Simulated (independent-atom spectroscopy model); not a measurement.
# Ho2Te3: spectra and optical constants from atomic data

What would one expect for Ho2Te3? Wanted: its electron mean free paths, its X-ray refractive index and its attenuation of X-rays.

Program: independent-atom spectroscopy model, version 2. Model: independent atoms, textbook formulas over atomic cross sections; no chemical shifts or fine structure; level and line energies, yields and scattering factors come from tables. All values are calculated, but those marked as tabulated.

### 1 Composition and density

| Item | Value |
| --- | --- |
| formula | Ho2Te3 |
| density | 6.822 g/cm³ (from a DFT-relaxed cell) |
| molar mass | 712.66 g/mol |
| atoms per volume | 28.8 per nm³ |

| element | atoms (%) | mass (%) |
| --- | --- | --- |
| Ho | 40.0 | 46.3 |
| Te | 60.0 | 53.7 |

### 2 How far electrons travel

Model: electron mean free paths: inelastic by TPP-2M with the stated gap parameter, elastic and transport from Dirac partial-wave cross sections of free atoms, attenuation length as the inelastic path times 1 - 0.738 albedo.

Settings:

```json
{
  "elements": ["Ho", "Te"],
  "counts": [2, 3],
  "density": 6.822,
  "electron_energy": [100.0, 167.0, 1400.0, 2000.0, 3000.0, 5000.0, 5360.0, 8000.0],
  "valence_electrons": 36,
  "tpp_gap_parameter": 0.0
}
```

Units: density in g/cm³, electron_energy in eV, tpp_gap_parameter in eV.

Values from the result record (blanks as "-"):

```text
status: converged
inelastic [nm]: [0.52582, 0.646, 2.7, 3.5733, 4.9489, 7.5255, 7.9725, 11.146]
elastic [nm]: [0.50553, 0.5755, 1.4165, 1.7019, 2.1128, 2.8096, 2.928, 3.7136]
transport [nm]: [1.6584, 2.0236, 8.1124, 12.366, 20.806, 41.838, 46.28, 82.754]
albedo: [0.24074, 0.24199, 0.24971, 0.22417, 0.19216, 0.15245, 0.14695, 0.1187]
attenuation_length [nm]: [0.4324, 0.53064, 2.2024, 2.9821, 4.2471, 6.6788, 7.1079, 10.17]
plasmon_energy [eV]: 16.906
```

| energy (eV) | inelastic (nm) | elastic (nm) | transport (nm) | 3 × attenuation length (nm) |
| --- | --- | --- | --- | --- |
| 100.0 | 0.526 | 0.506 | 1.66 | 1.30 |
| 167.0 | 0.646 | 0.575 | 2.02 | 1.59 |
| 1400 | 2.70 | 1.42 | 8.11 | 6.61 |
| 2000 | 3.57 | 1.70 | 12.4 | 8.95 |
| 3000 | 4.95 | 2.11 | 20.8 | 12.7 |
| 5000 | 7.53 | 2.81 | 41.8 | 20.0 |
| 5360 | 7.97 | 2.93 | 46.3 | 21.3 |
| 8000 | 11.1 | 3.71 | 82.8 | 30.5 |

### 3 δ and β against photon energy

Model: refractive index n = 1 - delta + i beta from Henke atomic scattering factors, independent atoms (rough under about 100 eV); 1/e length of the intensity, critical angle sqrt(2 delta) where beta is under 0.3 delta.

Settings:

```json
{
  "elements": ["Ho", "Te"],
  "counts": [2, 3],
  "density": 6.822,
  "photon_energy": [71.6, 392.4, 524.9, 595.0, 1100.0, 1253.6, 1486.7, 4510.8]
}
```

Units: density in g/cm³, photon_energy in eV.

Values from the result record (blanks as "-"):

```text
status: converged
delta: [0.0078552, 0.002717, 0.0012476, 0.00095038, 0.00062405, 0.00046274, 0.00037353, 4.762e-05]
beta: [0.059301, 0.0014611, 0.00076731, 0.0016345, 0.00030114, 0.0001982, 0.0002212, 1.0101e-05]
attenuation_length [um]: [0.023237, 0.17209, 0.24497, 0.10145, 0.29784, 0.3971, 0.30002, 2.1655]
critical_angle [deg]: ["-", "-", "-", "-", "-", "-", "-", 0.55916]
electron_density [1/A^3]: 1.6717
```

As a table, with the wavelength and the ratio β/δ:

| energy (eV) | λ (nm) | δ | β | β/δ | 1/e length (μm) |
| --- | --- | --- | --- | --- | --- |
| 71.600 | 17.32 | 0.00786 | 0.0593 | 7.5 | 0.0232 |
| 392.40 | 3.160 | 0.00272 | 0.00146 | 0.54 | 0.172 |
| 524.90 | 2.362 | 0.00125 | 7.67e-04 | 0.62 | 0.245 |
| 595.00 | 2.084 | 9.50e-04 | 0.00163 | 1.7 | 0.101 |
| 1100.0 | 1.127 | 6.24e-04 | 3.01e-04 | 0.48 | 0.298 |
| 1253.6 | 0.9890 | 4.63e-04 | 1.98e-04 | 0.43 | 0.397 |
| 1486.7 | 0.8340 | 3.74e-04 | 2.21e-04 | 0.59 | 0.300 |
| 4510.8 | 0.2749 | 4.76e-05 | 1.01e-05 | 0.21 | 2.17 |

### 4 How far X-rays get

Model: mass attenuation by the mixture rule over the Elam, Ravel and Sieber tables (photoabsorption, coherent and incoherent scattering); narrow-beam half-value layer.

Settings:

```json
{
  "elements": ["Ho", "Te"],
  "counts": [2, 3],
  "density": 6.822,
  "photon_energy": [4.49, 10, 122.1, 140.5, 150, 173.0, 197.0, 200, 300]
}
```

Units: density in g/cm³, photon_energy in keV.

Values from the result record (blanks as "-"):

```text
status: converged
mass_attenuation [cm^2/g]: [648.38, 220.05, 1.5422, 1.0824, 0.92093, 0.65403, 0.4861, 0.47011, 0.2123]
half_value_layer [mm]: [0.0015671, 0.0046174, 0.65884, 0.93871, 1.1033, 1.5535, 2.0902, 2.1613, 4.786]
photo_share [%]: [99.077, 98.521, 87.541, 84.266, 82.465, 77.874, 72.88, 72.25, 52.504]
coherent_share [%]: [0.91819, 1.4539, 5.734, 6.3607, 6.6479, 7.2364, 7.6848, 7.7292, 8.039]
incoherent_share [%]: [0.0045572, 0.025007, 6.7247, 9.3734, 10.887, 14.89, 19.435, 20.021, 39.457]
```

Linear coefficient and transmission through 1 mm:

| energy (keV) | μ/ρ (cm²/g) | μ (1/cm) | half-value layer (mm) | through 1 mm |
| --- | --- | --- | --- | --- |
| 4.490 | 648 | 4420 | 0.00157 | < 1e-13 |
| 10.00 | 220 | 1500 | 0.00462 | < 1e-13 |
| 122.1 | 1.54 | 10.5 | 0.659 | 0.35 |
| 140.5 | 1.08 | 7.38 | 0.939 | 0.48 |
| 150.0 | 0.921 | 6.28 | 1.10 | 0.53 |
| 173.0 | 0.654 | 4.46 | 1.55 | 0.64 |
| 197.0 | 0.486 | 3.32 | 2.09 | 0.72 |
| 200.0 | 0.470 | 3.21 | 2.16 | 0.73 |
| 300.0 | 0.212 | 1.45 | 4.79 | 0.87 |

### 5 Summary of results

```
                               quantity                value
              inelastic path at 1400 eV              2.70 nm
               attenuation length there              2.20 nm
           free-electron plasmon energy              16.9 eV
                      δ, β at 4510.8 eV   4.76e-05, 1.01e-05
                1/e length at 4510.8 eV              2.17 μm
                   critical angle there               0.559°
half-value layer at 4.490 and 300.0 keV  0.00157 and 4.79 mm
```

In words: Three attenuation lengths at 1400 eV make 6.6 nm, the depth that gives 95 % of the signal at normal exit. Above that the inelastic path grows about as energy to the power 0.81. With the gap parameter at zero the paths are too short if the compound is an insulator. An edge falls between 524.9 and 595.0 eV, where β grows with energy instead of falling. Up to 300.0 keV absorption outweighs Compton scattering. These are estimates from free-atom data; close to edges a real sample differs.
